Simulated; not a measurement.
# LiY7: what a guessed cell relaxes into, part 3 of 4

Where does this trial cell of LiY7 go when cell and atoms are let free?

DFT PBE, scalar-relativistic, plane waves, PAW. Earlier steps stand in the parts before.

**4. Full relaxation**

The end of the coarse run is made exact in the group found at a tolerance of 0.06 Å and reduced to its primitive cell.

Contents of input.yaml:

```yaml
crystal:
  lattice:
    - [0.0, 4.988531891, 4.988531891]
    - [4.988531891, 0.0, 4.988531891]
    - [4.988531891, 4.988531891, 0.0]
  atoms:
    - { symbol: Li, position: [0.0, 0.0, 0.0] }
    - { symbol: "Y", position: [0.5, 0.0, 0.0] }
    - { symbol: "Y", position: [0.0, 0.5, 0.5] }
    - { symbol: "Y", position: [0.0, 0.5, 0.0] }
    - { symbol: "Y", position: [0.5, 0.0, 0.5] }
    - { symbol: "Y", position: [0.0, 0.0, 0.5] }
    - { symbol: "Y", position: [0.5, 0.5, 0.0] }
    - { symbol: "Y", position: [0.5, 0.5, 0.5] }
basis:
  ecutwfc: 420
kpoints:
  mp_grid: { grid: [8, 8, 8] }
hamiltonian:
  xc: pbe
scf:
  occupations: { method: gaussian, width: 0.1 }
output:
  forces: true
  stress: true
  eigenvalues: true
relax:
  adjacent_minimum: "off"
  f_tol: 0.01
  max_steps: 80
  cell: { stress_tol: 0.05 }
```

Command:

```
$ dft run input.yaml --threads 1 --pin off --max-ram 2560MiB --backend cpu --events-out ev --progress --plain --runs-dir out
```

Standard output:

```text
Warning: RAYON_NUM_THREADS=1 ignored (pool sized by the plan → 1); use --threads N
Engine: dft, x86_64-unknown-linux-gnu
Pseudopotentials: kind: paw
Pseudopotential: Li, paw, valence charge 3, recommended cutoff 420 eV (normal), Li.paw
Pseudopotential: Y, paw, valence charge 11, recommended cutoff 420 eV (normal), Y.paw
Functional definition: PBE
  parameter kappa = 0.804
  parameter beta = 0.06672455060314922
  exchange = pbe_x(kappa = kappa, mu = beta*pi^2/3)
  correlation = pbe_c(beta = beta)
Crystal: 8 atoms, lattice volume = 248.284 Å³
Basis set: ecut = 420 eV, 4909 PW (Γ), exchange–correlation on 96×96×96 points (8 copies of the dense FFT grid, shifted against one another)
Bands: 48, of which v1, the nominal top of the filled ones, is band 40 counted from 1 (39 counted from 0)
Symmetry: 48 space group operations
Space group: Fm-3m (ITA 225), of the structure as read, at distance tolerance 6.3e-5 Å
k-points: 29 of 512
Non-local potential: Li, projectors of the file, l = 0: 3, l = 1: 2, l = 2: 1
Non-local potential: Y, projectors of the file, l = 0: 3, l = 1: 2, l = 2: 2, l = 3: 1
PAW form: soft (Blöchl's): semilocal exchange-correlation on the pseudo side does not see the compensation charge
PAW one-centre angular grid: Li, 110 points (default); XC on 64 Gauss nodes
PAW one-centre angular grid: Y, 590 points (default); XC on 64 Gauss nodes
Initial density: superposition of atomic densities (neutral atoms: chi_scale 0, normalization atom), corrected by the library's trained network
Initial wavefunctions: pseudopotential atomic-orbital guess
Functional: x = pbe(κ = 0.804, μ = 0.2195149727645171), c = pbe(β = 0.06672455060314922)
SCF iter   1: F=—  HF=-27144.616462 eV  |F-HF|=—  |Δ(HF+E_count)|=         —  Δρ=2.54e-3  dr2=3.95e-2  ethr=1.77e-3  ⟨swp⟩=6.1  Hψ=5719  notcnv=0
preconditioner: auto → Kerker (q_TF=auto, 2.259 Å⁻¹)  [metal: Δε(μ)=0.041 eV  Ē_g=1.916 eV  σ=0.100 eV  W_gap=0.23  n_scr=58 (ndim 8)  ℏωp=11.1 eV  f_vac=0.000  D(μ)=8.61/eV (n_scr^D=58)]
SCF iter   2: F=—  HF=-27144.616400 eV  |F-HF|=—  |Δ(HF+E_count)|=   6.19e-5  Δρ=1.44e-3  dr2=1.22e-2  ethr=4.94e-5  ⟨swp⟩=1.3  Hψ=1638  notcnv=0
SCF iter   3: F=—  HF=-27144.614749 eV  |F-HF|=—  |Δ(HF+E_count)|=   1.65e-3  Δρ=4.03e-4  dr2=1.23e-3  ethr=1.52e-5  ⟨swp⟩=2.0  Hψ=1606  notcnv=0
SCF iter   4: F=—  HF=-27144.614460 eV  |F-HF|=—  |Δ(HF+E_count)|=   2.88e-4  Δρ=1.47e-4  dr2=9.59e-5  ethr=1.54e-6  ⟨swp⟩=2.3  Hψ=1764  notcnv=0
SCF iter   5: F=—  HF=-27144.614215 eV  |F-HF|=—  |Δ(HF+E_count)|=   2.46e-4  Δρ=3.79e-5  dr2=7.77e-6  ethr=1.20e-7  ⟨swp⟩=2.2  Hψ=1718  notcnv=0
SCF iter   6: F=—  HF=-27144.614213 eV  |F-HF|=—  |Δ(HF+E_count)|=   1.56e-6  Δρ=1.08e-5  dr2=7.19e-7  ethr=9.71e-9  ⟨swp⟩=2.2  Hψ=1711  notcnv=0  defer=1
SCF iter   7: F=-27144.614213 eV  HF=-27144.614213 eV  |F-HF|=1.28e-9  |Δ(HF+E_count)|=   1.88e-7  Δρ=2.08e-6  dr2=1.10e-8  ethr=1.25e-10  ⟨swp⟩=9.2  Hψ=5193  notcnv=0
SCF 1 converged in 7 iterations: F = -27144.614213 eV  dr2 = 1.10e-8
relax step   1: F+E_penalty+E_count = -27144.61421306 eV  Δ(F+E_penalty+E_count) = +0.000e0 eV  max|allowed force component| = 1.462e-28 eV/Å  Δτ_max = 0.0000 Å  P = +0.210 GPa  Ω = 248.284 Å³  (7 SCF iters, dr2 threshold 1.00e-7 eV, accepted)
Crystal: 8 atoms, lattice volume = 249.993 Å³
Initial density: handed on by an earlier stage of this run
Initial wavefunctions: those handed on with the density
iter 1 solved again at ethr=6.07e-8 eV; its pass at ethr=3.10e-3 eV (dr2=4.86e-5 eV) is discarded
SCF iter   1: F=—  HF=-27144.615123 eV  |F-HF|=—  |Δ(HF+E_count)|=         —  Δρ=1.07e-4  dr2=4.93e-5  ethr=6.07e-8  ⟨swp⟩=3.0  Hψ=6664  notcnv=0
preconditioner: auto → Kerker (q_TF=auto, 2.256 Å⁻¹)  [metal: Δε(μ)=0.036 eV  Ē_g=1.913 eV  σ=0.100 eV  W_gap=0.20  n_scr=58 (ndim 8)  ℏωp=11.0 eV  f_vac=0.000  D(μ)=8.98/eV (n_scr^D=64)]
SCF iter   2: F=—  HF=-27144.615109 eV  |F-HF|=—  |Δ(HF+E_count)|=   1.38e-5  Δρ=5.95e-5  dr2=1.56e-5  ethr=6.07e-8  ⟨swp⟩=1.9  Hψ=1436  notcnv=0
SCF iter   3: F=—  HF=-27144.615108 eV  |F-HF|=—  |Δ(HF+E_count)|=   1.83e-6  Δρ=1.05e-5  dr2=7.86e-7  ethr=1.95e-8  ⟨swp⟩=2.0  Hψ=1630  notcnv=0
SCF iter   4: F=-27144.615107 eV  HF=-27144.615107 eV  |F-HF|=1.03e-9  |Δ(HF+E_count)|=   1.17e-7  Δρ=1.79e-6  dr2=1.13e-8  ethr=1.38e-10  ⟨swp⟩=4.9  Hψ=4203  notcnv=0
SCF 2 converged in 4 iterations: F = -27144.615107 eV  dr2 = 1.13e-8
relax step   2: F+E_penalty+E_count = -27144.61510746 eV  Δ(F+E_penalty+E_count) = -8.944e-4 eV  max|allowed force component| = 1.119e-28 eV/Å  Δτ_max = 0.0000 Å  P = -0.035 GPa  Ω = 249.993 Å³  energy of the carried Pulay correction = -3.658e-5 eV  (4 SCF iters, dr2 threshold 1.11e-7 eV, accepted)
Initial wavefunctions: pseudopotential atomic-orbital guess (no wavefunctions were taken with the density)
iter 1 solved again at ethr=1.43e-6 eV; its pass at ethr=3.10e-3 eV (dr2=1.15e-3 eV) is discarded
SCF iter   1: F=—  HF=-27144.615378 eV  |F-HF|=—  |Δ(HF+E_count)|=         —  Δρ=1.35e-5  dr2=2.61e-8  ethr=1.43e-6  ⟨swp⟩=5.2  Hψ=9333  notcnv=1
eigensolver tolerance schedule: the retry pair's looser diagonalisation over-reported the residual by 43887.28 of it (diagonalisation noise at an unbounded share of the residual, at the tolerance the schedule requests for it); recorded, not acted on — ethr = c·dr2/N_el stays at c = 1.0e-1
preconditioner: auto → Kerker (q_TF=auto, 2.256 Å⁻¹)  [metal: Δε(μ)=0.036 eV  Ē_g=1.913 eV  σ=0.100 eV  W_gap=0.20  n_scr=58 (ndim 8)  ℏωp=11.0 eV  f_vac=0.000  D(μ)=8.97/eV (n_scr^D=64)]
SCF iter   2: F=—  HF=-27144.615142 eV  |F-HF|=—  |Δ(HF+E_count)|=   2.35e-4  Δρ=6.84e-6  dr2=7.86e-9  ethr=3.26e-11  ⟨swp⟩=3.8  Hψ=3588  notcnv=0
SCF iter   3: F=—  HF=-27144.615143 eV  |F-HF|=—  |Δ(HF+E_count)|=   5.18e-7  Δρ=1.69e-6  dr2=1.39e-9  ethr=9.82e-12  ⟨swp⟩=2.0  Hψ=2488  notcnv=0
SCF iter   4: F=—  HF=-27144.615143 eV  |F-HF|=—  |Δ(HF+E_count)|=   3.01e-8  Δρ=2.52e-7  dr2=8.01e-11  ethr=1.74e-12  ⟨swp⟩=2.0  Hψ=1612  notcnv=0
SCF iter   5: F=-27144.615143 eV  HF=-27144.615143 eV  |F-HF|=7.28e-12  |Δ(HF+E_count)|=  5.49e-10  Δρ=2.93e-8  dr2=1.84e-12  ethr=1.00e-12  ⟨swp⟩=5.0  Hψ=4303  notcnv=0
SCF 3 converged in 5 iterations: F = -27144.615143 eV  dr2 = 1.84e-12
relax step   3: F+E_penalty+E_count = -27144.61514299 eV  Δ(F+E_penalty+E_count) = -3.553e-5 eV  max|allowed force component| = 8.831e-29 eV/Å  Δτ_max = 0.0000 Å  P = -0.035 GPa  Ω = 249.993 Å³  stress off target by 3.49e-2 GPa  SCF on the basis re-selected at this cell (its energy is not comparable with the rows above)  (5 SCF iters)
basis re-selected at this cell: Δ(F+E_penalty+E_count) = -3.553e-5 eV, ΔP = -0.000 GPa vs the last step (what re-selecting the basis moved, of the pressure what is left beyond the Pulay correction that the steps carried, after the strain that the cell walked since its last selection, with what the two solves' SCF thresholds leave and, on support functions, any second-order correction that the steps lacked; it is no measure of the basis error at this ecutwfc). This SCF's stress stands 3.49e-2 GPa from its target on what of the cell is left free (relax.cell.stress_tol is 5.00e-2 GPa) and its largest allowed force component is 8.83e-29 eV/Å (relax.f_tol is 1.00e-2 eV/Å): within both
SCF converged after 5 iterations
Free energy (F): -27144.615143 eV
Harris-Foulkes:  -27144.615143 eV  (|F-HF|=7.28e-12)
Internal energy: -27144.570295 eV  (E = F + TS)
E sigma→0 (E₀):  -27144.592719 eV
Entropy (-TS):   -0.044848 eV (-5.606 meV/atom)
Fermi energy:    8.658414 eV
--- Per-component energies (eV) ---
  E_band       = -972.270133
  E_kinetic    = 2154.039964
  E_local      = -4659.722177  (includes V_loc(G=0)·N_el)
  E_nonlocal   = 319.009815
  E_hartree    = 1501.403612
  E_xc         = -1220.386830
  E_vxc        = -1402.482503  (∫ρ·V_xc dr)
  E_paw        = -19798.784920  (= ΣΔE_a)
  E_vpaw       = -385.922509  (= ΣTr[D̂ρ^β])
  E_aug_tail   = 0.000037  (compensation charges beyond the density's cutoff)
  E_ewald      = -5440.129795
  E_smearing   = -0.044848  (= −TS)
  E_closure    = -0.000000  (closes the sum)
  Σ components = -27144.615143   (vs F -27144.615143, Δ=0.00e0)
--- Forces (eV/Å), atoms counted from 1 ---
  atom   1  Li     0.00000000    -0.00000000     0.00000000
  atom   2  Y      0.00000000    -0.00000000     0.00000000
  atom   3  Y      0.00000000    -0.00000000     0.00000000
  atom   4  Y      0.00000000    -0.00000000    -0.00000000
  atom   5  Y      0.00000000     0.00000000     0.00000000
  atom   6  Y      0.00000000     0.00000000    -0.00000000
  atom   7  Y      0.00000000    -0.00000000     0.00000000
  atom   8  Y      0.00000000     0.00000000     0.00000000
  max |Σ_I F_I| component: 7.07e-28 eV/Å
--- Stress (GPa, compression-positive) ---
       -0.034885      -0.000000      -0.000000
       -0.000000      -0.034885      -0.000000
       -0.000000      -0.000000      -0.034885
  P = ⅓ Tr σ = -0.0349 GPa (-0.349 kbar)
--- Band table (eV; the first three rows and the last of 29) ---
  k-point 0: bands = ["-37.0814", "-34.0340", "-33.9796", "-33.9796", "-33.9796", "-33.9544", "-33.9544", "-33.6622", "-14.3587", "-14.2706", "-14.2706", "-14.2706", "-14.2208", "-14.2208", "-14.2208", "-13.9600", "-13.9600", "-13.9600", "-13.8215", "-13.8215", "-13.8215", "-13.8080", "-13.8080", "-13.8080", "-13.8007", "-13.8007", "-13.5763", "-13.5763", "-13.5763", "4.0908", "6.7606", "6.8857", "6.8857", "6.8857", "7.0096", "7.3244", "7.3244", "8.2009", "8.2009", "8.2009", "9.2132", "9.2132", "9.2132", "9.4043", "10.2834", "10.2834", "10.2834", "10.3692"]
  k-point 1: bands = ["-37.0814", "-34.0319", "-33.9816", "-33.9787", "-33.9787", "-33.9554", "-33.9554", "-33.6624", "-14.3455", "-14.2589", "-14.2588", "-14.2588", "-14.2178", "-14.2103", "-14.2103", "-13.9655", "-13.9655", "-13.9550", "-13.8363", "-13.8238", "-13.8238", "-13.8190", "-13.8190", "-13.8132", "-13.8036", "-13.8036", "-13.5930", "-13.5790", "-13.5790", "4.1868", "6.7746", "6.8604", "6.9627", "6.9627", "7.0639", "7.3641", "7.3641", "8.1769", "8.2506", "8.2506", "9.1633", "9.1670", "9.1670", "9.3216", "10.2462", "10.2462", "10.2769", "10.3707"]
  k-point 2: bands = ["-37.0814", "-34.0258", "-33.9873", "-33.9759", "-33.9759", "-33.9581", "-33.9581", "-33.6629", "-14.3126", "-14.2402", "-14.2276", "-14.2276", "-14.1922", "-14.1806", "-14.1806", "-13.9812", "-13.9812", "-13.9410", "-13.8795", "-13.8615", "-13.8615", "-13.8276", "-13.8244", "-13.8244", "-13.8041", "-13.8041", "-13.6355", "-13.5855", "-13.5855", "4.4647", "6.5100", "7.0278", "7.1562", "7.1562", "7.2297", "7.4938", "7.4938", "8.1677", "8.3732", "8.3732", "8.9100", "9.0681", "9.0681", "9.2574", "10.0211", "10.0706", "10.0706", "10.1556"]
  k-point 28: bands = ["-37.0814", "-33.9981", "-33.9981", "-33.9810", "-33.9799", "-33.9617", "-33.9617", "-33.6640", "-14.1632", "-14.1632", "-14.1562", "-14.1204", "-14.1075", "-14.0842", "-14.0576", "-14.0201", "-14.0201", "-14.0123", "-14.0123", "-14.0116", "-13.8951", "-13.8939", "-13.8698", "-13.8450", "-13.8244", "-13.8244", "-13.6529", "-13.6529", "-13.6159", "6.1337", "6.1337", "6.2068", "6.5350", "8.0142", "8.0242", "8.0242", "8.3082", "8.6311", "8.6311", "8.7769", "8.8425", "8.8607", "8.8607", "8.9316", "8.9795", "9.0072", "9.6279", "9.6279"]
--- Relaxed structure (2 steps of the walk, 2 accepted, 1 SCFs on fresh bases) ---
  F+E_penalty+E_count = -27144.61514299 eV   max|allowed force component| = 8.831e-29 eV/Å   (the final SCF, on the basis selected at the relaxed cell)
  cell:  # Å, volume = 249.9931 Å³
    - [-7.643058049343385e-35, 4.999954239984651, 4.999954239984651]
    - [4.999954239984651, -1.528611609868677e-34, 4.999954239984651]
    - [4.999954239984651, 4.999954239984651, 2.547686016447795e-35]
  atoms:
    - { symbol: Li, position: [3.079020679101151e-37, 2.3281166563407663e-36, -3.990159451488227e-37] }
    - { symbol: Y, position: [0.49999999999999994, 0.0, 0.0] }
    - { symbol: Y, position: [0.0, 0.49999999999999994, 0.4999999999999999] }
    - { symbol: Y, position: [0.0, 0.49999999999999994, 0.0] }
    - { symbol: Y, position: [0.49999999999999994, 0.0, 0.4999999999999999] }
    - { symbol: Y, position: [3.3836122032971665e-36, 3.3836122032971665e-36, 0.49999999999999994] }
    - { symbol: Y, position: [0.49999999999999994, 0.49999999999999994, 0.0] }
    - { symbol: Y, position: [0.49999999999999994, 0.49999999999999994, 0.49999999999999994] }
```

Wall time 40 s (1 thread of AMD EPYC 7B13 (Zen 3), shared host); peak memory 0.64 GiB.

Relaxation path:

| step | E - E(step 1) (eV/cell) | largest force component (eV/Å) | pressure (GPa) | volume (Å³) |
| --- | --- | --- | --- | --- |
| 1 | 0.0000 | 0.0000 | 0.21 | 248.28 |
| 2 | -0.0009 | 0.0000 | -0.03 | 249.99 |
| 3 | -0.0009 | 0.0000 | -0.03 | 249.99 |

Step 1 is the start. Step 3 repeats the geometry before it on a plane-wave basis chosen anew for that cell, so its energy need not be comparable with the rows above.

Lengths and angles in the start's conventional setting:

|  | before | after | change |
| --- | --- | --- | --- |
| a (Å) | 9.977 | 10.000 | +0.2 % |
| b (Å) | 9.977 | 10.000 | +0.2 % |
| c (Å) | 9.977 | 10.000 | +0.2 % |
| volume (Å³/atom) | 31.04 | 31.25 | +0.7 % |
| shortest distance (Å) | 3.527 | 3.536 | +0.2 % |
| space group (0.01 Å) | Fm-3m | Fm-3m | same |

Forces and stress were held to the start's 48 operations: a distortion of lower symmetry was not tested.

(Continued in part 4 of 4.)
